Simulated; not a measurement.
Here is an input file for KTiCu₃Se₄, space group P-43m. Write the same calculation for the Python package.

```yaml
crystal:
  lattice:
    - [6.079957, 0.0, 0.0]
    - [0.0, 6.079957, 0.0]
    - [0.0, 0.0, 6.079957]
  atoms:
    - { symbol: K, position: [0.5, 0.5, 0.5] }
    - { symbol: Ti, position: [0.0, 0.0, 0.0] }
    - { symbol: Cu, position: [0.0, 0.5, 0.0] }
    - { symbol: Cu, position: [0.0, 0.0, 0.5] }
    - { symbol: Cu, position: [0.5, 0.0, 0.0] }
    - { symbol: Se, position: [0.224791, 0.224791, 0.224791] }
    - { symbol: Se, position: [0.775209, 0.775209, 0.224791] }
    - { symbol: Se, position: [0.224791, 0.775209, 0.775209] }
    - { symbol: Se, position: [0.775209, 0.224791, 0.775209] }
kpoints:
  mp_grid: { kspacing: 0.4 }
hamiltonian:
  xc: pbesol
scf:
  occupations: { method: fixed }
basis:
  ecutwfc: "18 Ha"
output:
  forces: true
  stress: true
```

On the command line:
```console
$ dft run input.yaml --threads 1 --pin off --max-ram 3072MiB --backend cpu --events-out ev --progress --plain --runs-dir out
Engine: dft, x86_64-unknown-linux-gnu
Pseudopotentials: kind: paw
Pseudopotential: K, paw, valence charge 9, recommended cutoff 420 eV (normal), K.paw
Pseudopotential: Ti, paw, valence charge 12, recommended cutoff 420 eV (normal), Ti.paw
Pseudopotential: Cu, paw, valence charge 19, recommended cutoff 420 eV (normal), Cu.paw
Pseudopotential: Se, paw, valence charge 16, recommended cutoff 420 eV (normal), Se.paw
Functional definition: PBEsol
  exchange = pbesol_x
  correlation = pbesol_c
Crystal: 9 atoms, lattice volume = 224.751 Å³
Basis set: ecut = 489.804952427784 eV, 5497 PW (Γ), exchange–correlation on 90×90×90 points (8 copies of the dense FFT grid, shifted against one another)
Bands: 86, of which v1, the nominal top of the filled ones, is band 71 counted from 1 (70 counted from 0)
Symmetry: 24 space group operations
Space group: P-43m (ITA 215), of the structure as read, at distance tolerance 6.1e-5 Å
k-points: 4 of 27 (time reversal used)
Non-local potential: K, projectors of the file, l = 0: 3, l = 1: 2, l = 2: 2
Non-local potential: Ti, projectors of the file, l = 0: 3, l = 1: 2, l = 2: 3, l = 3: 1
Non-local potential: Cu, projectors of the file, l = 0: 3, l = 1: 2, l = 2: 3, l = 3: 1
Non-local potential: Se, projectors of the file, l = 0: 2, l = 1: 2, l = 2: 3, l = 3: 1
PAW form: soft (Blöchl's): semilocal exchange-correlation on the pseudo side does not see the compensation charge
PAW frozen core: K, regenerated for the run's functional, and the local potential with it (the file was generated under x = pbe(κ = 0.804, μ = 0.2195149727645171), c = pbe(β = 0.06672455060314922))
PAW frozen core: Ti, regenerated for the run's functional, and the local potential with it (the file was generated under x = pbe(κ = 0.804, μ = 0.2195149727645171), c = pbe(β = 0.06672455060314922))
PAW frozen core: Cu, regenerated for the run's functional, and the local potential with it (the file was generated under x = pbe(κ = 0.804, μ = 0.2195149727645171), c = pbe(β = 0.06672455060314922))
PAW frozen core: Se, regenerated for the run's functional, and the local potential with it (the file was generated under x = pbe(κ = 0.804, μ = 0.2195149727645171), c = pbe(β = 0.06672455060314922))
PAW one-centre angular grid: K, 110 points (default); XC on 64 Gauss nodes
PAW one-centre angular grid: Ti, 590 points (default); XC on 64 Gauss nodes
PAW one-centre angular grid: Cu, 590 points (default); XC on 64 Gauss nodes
PAW one-centre angular grid: Se, 590 points (default); XC on 64 Gauss nodes
Initial density: superposition of atomic densities (neutral atoms: chi_scale 0, normalization atom), corrected by the library's trained network
Initial wavefunctions: pseudopotential atomic-orbital guess
Functional: x = pbesol(κ = 0.804, μ = 0.12345679012345678), c = pbesol(β = 0.046)
SCF iter   1: F=—  HF=-45458.491457 eV  |F-HF|=—  |Δ(HF+E_count)|=         —  Δρ=1.02e-2  dr2=1.98e-1  ethr=1.77e-3  ⟨swp⟩=4.0  Hψ=997  notcnv=0  defer=50
preconditioner: auto → Resta (q_TF=auto, 2.527 Å⁻¹)  ε∞=6.8  [insulator: Δε(μ)=1.345 eV  Ē_g=8.488 eV  n_scr=56 (ndim 8)  ℏωp=20.4 eV  f_vac=0.224  ε∞_Penn≈6.8]
SCF iter   2: F=—  HF=-45458.515706 eV  |F-HF|=—  |Δ(HF+E_count)|=   2.42e-2  Δρ=1.29e-2  dr2=3.37e-1  ethr=1.40e-4  ⟨swp⟩=3.0  Hψ=690  notcnv=0  defer=48
SCF iter   3: F=—  HF=-45458.462911 eV  |F-HF|=—  |Δ(HF+E_count)|=   5.28e-2  Δρ=1.51e-3  dr2=5.54e-3  ethr=1.40e-4  ⟨swp⟩=2.2  Hψ=424  notcnv=0  defer=48
SCF iter   4: F=—  HF=-45458.462798 eV  |F-HF|=—  |Δ(HF+E_count)|=   1.13e-4  Δρ=3.71e-4  dr2=4.67e-4  ethr=3.90e-6  ⟨swp⟩=2.0  Hψ=507  notcnv=0  defer=51
SCF iter   5: F=—  HF=-45458.463022 eV  |F-HF|=—  |Δ(HF+E_count)|=   2.24e-4  Δρ=1.80e-4  dr2=1.36e-4  ethr=3.29e-7  ⟨swp⟩=2.0  Hψ=454  notcnv=0  defer=51
SCF iter   6: F=—  HF=-45458.463007 eV  |F-HF|=—  |Δ(HF+E_count)|=   1.43e-5  Δρ=1.97e-4  dr2=1.02e-4  ethr=9.61e-8  ⟨swp⟩=2.0  Hψ=463  notcnv=0  defer=37
SCF iter   7: F=—  HF=-45458.463005 eV  |F-HF|=—  |Δ(HF+E_count)|=   2.80e-6  Δρ=7.27e-5  dr2=1.52e-5  ethr=7.21e-8  ⟨swp⟩=2.5  Hψ=491  notcnv=0  defer=39
SCF iter   8: F=—  HF=-45458.463011 eV  |F-HF|=—  |Δ(HF+E_count)|=   6.48e-6  Δρ=2.31e-5  dr2=1.73e-6  ethr=1.07e-8  ⟨swp⟩=2.0  Hψ=462  notcnv=0  defer=42
SCF iter   9: F=-45458.463012 eV  HF=-45458.463012 eV  |F-HF|=4.87e-8  |Δ(HF+E_count)|=   1.10e-6  Δρ=5.69e-6  dr2=1.64e-7  ethr=1.58e-10  ⟨swp⟩=3.0  Hψ=1217  notcnv=0
SCF 1 converged in 9 iterations: F = -45458.463012 eV  dr2 = 1.64e-7
  greatest PAW one-centre occupation: 1.000 electrons in one spin orbital (limit 2), on the Cu atom at site 4 (counted from 0), in its partial waves of l = 0
SCF converged after 9 iterations
Free energy (F): -45458.463012 eV
Harris-Foulkes:  -45458.463012 eV  (|F-HF|=4.87e-8)
Internal energy: -45458.463012 eV  (E = F + TS)
E sigma→0 (E₀):  -45458.463012 eV
Fermi energy:    6.499192 eV
--- Per-component energies (eV) ---
  E_band       = -3507.014328
  E_kinetic    = 1902.235959
  E_local      = -31462.457085  (includes V_loc(G=0)·N_el)
  E_nonlocal   = -1141.375149
  E_hartree    = 14470.259758
  E_xc         = -905.347638
  E_vxc        = -1016.794728  (∫ρ·V_xc dr)
  E_paw        = -14163.015903  (= ΣΔE_a)
  E_vpaw       = -729.185720  (= ΣTr[D̂ρ^β])
  E_aug_tail   = -0.000396  (compensation charges beyond the density's cutoff)
  E_ewald      = -14163.662237
  E_core_change = 4.899678  (= ΣΔE_core)
  E_smearing   = -0.000000  (= −TS)
  E_closure    = -0.000000  (closes the sum)
  Σ components = -45458.463012   (vs F -45458.463012, Δ=0.00e0)
--- Forces (eV/Å), atoms counted from 1 ---
  atom   1  K      0.00000000     0.00000000    -0.00000000
  atom   2  Ti    -0.00000000     0.00000000     0.00000000
  atom   3  Cu     0.00000000    -0.00000000     0.00000000
  atom   4  Cu     0.00000000     0.00000000    -0.00000000
  atom   5  Cu     0.00000000    -0.00000000    -0.00000000
  atom   6  Se    -0.14785740    -0.14785740    -0.14785740
  atom   7  Se     0.14785740     0.14785740    -0.14785740
  atom   8  Se    -0.14785740     0.14785740     0.14785740
  atom   9  Se     0.14785740    -0.14785740     0.14785740
  max |Σ_I F_I| component: 1.94e-16 eV/Å
--- Stress (GPa, compression-positive) ---
       -2.283782       0.000000      -0.000000
       -0.000000      -2.283782      -0.000000
       -0.000000       0.000000      -2.283782
  P = ⅓ Tr σ = -2.2838 GPa (-22.838 kbar)
```

`kticu3se4_deck.py`:
```python
"""KTiCu3Se4 from an input typed as a mapping."""

import dft as az

config = {
    "crystal": {
        "lattice": [[6.079957, 0.0, 0.0], [0.0, 6.079957, 0.0], [0.0, 0.0, 6.079957]],
        "atoms": [
            {"symbol": "K", "position": [0.5, 0.5, 0.5]},
            {"symbol": "Ti", "position": [0.0, 0.0, 0.0]},
            {"symbol": "Cu", "position": [0.0, 0.5, 0.0]},
            {"symbol": "Cu", "position": [0.0, 0.0, 0.5]},
            {"symbol": "Cu", "position": [0.5, 0.0, 0.0]},
            {"symbol": "Se", "position": [0.224791, 0.224791, 0.224791]},
            {"symbol": "Se", "position": [0.775209, 0.775209, 0.224791]},
            {"symbol": "Se", "position": [0.224791, 0.775209, 0.775209]},
            {"symbol": "Se", "position": [0.775209, 0.224791, 0.775209]},
        ],
    },
    "kpoints": {"mp_grid": {"kspacing": 0.4}},
    "hamiltonian": {"xc": "pbesol"},
    "scf": {"occupations": {"method": "fixed"}},
    "basis": {"ecutwfc": "18 Ha"},
    "output": {"forces": True, "stress": True},
}

result = az.Session.from_dict(config).plan(threads=1).execute()
r = result.report

energy = r["free_energy_ev"]
print("F of the KTiCu3Se4 cell: {:.6f} eV = {:.6f} Ry = {:.6f} Ha".format(energy, energy / 13.605693, energy / 27.211386))
print("Fermi level {:.4f} eV, {} k-points, {} symmetry operations".format(r["fermi_energy_ev"], r["n_kpoints"], r["n_symmetry_ops"]))

# forces in eV per angstrom
print("forces (eV/A)")
for site, force in zip(result.lattice.sites, r["forces_ev_ang"]):
    print(f"  {site.symbol:2s} {force[0]:9.4f} {force[1]:9.4f} {force[2]:9.4f}")
```

```console
$ python kticu3se4_deck.py
F of the KTiCu3Se4 cell: -45458.463012 eV = -3341.135436 Ry = -1670.567718 Ha
Fermi level 6.4990 eV, 4 k-points, 24 symmetry operations
forces (eV/A)
  K     0.0000   -0.0000    0.0000
  Ti   -0.0000   -0.0000    0.0000
  Cu    0.0000   -0.0000    0.0000
  Cu    0.0000   -0.0000    0.0000
  Cu    0.0000    0.0000   -0.0000
  Se   -0.1479   -0.1479   -0.1479
  Se    0.1479    0.1479   -0.1479
  Se   -0.1479    0.1479    0.1479
  Se    0.1479   -0.1479    0.1479
```

Caveats:
- Total energies depend on the potentials; only differences at equal settings carry meaning. A total without «per atom» is that of the cell as typed.
- Spin is left out of this run.
- The Fermi level of a run with fixed occupations marks the highest occupied state on its mesh, not mid-gap.
- An absolute Fermi energy rests on an arbitrary zero of the periodic potential and has no direct meaning.
- This cell is a computed structure, which may not be the phase found in nature.
- Run time: 8.1 s on 1 thread of AMD EPYC 7R43 64-Core Processor (Zen 3), on a shared host, peak memory 0.61 GiB.

(Lines on the test bed's own set-up are left out of the output.)
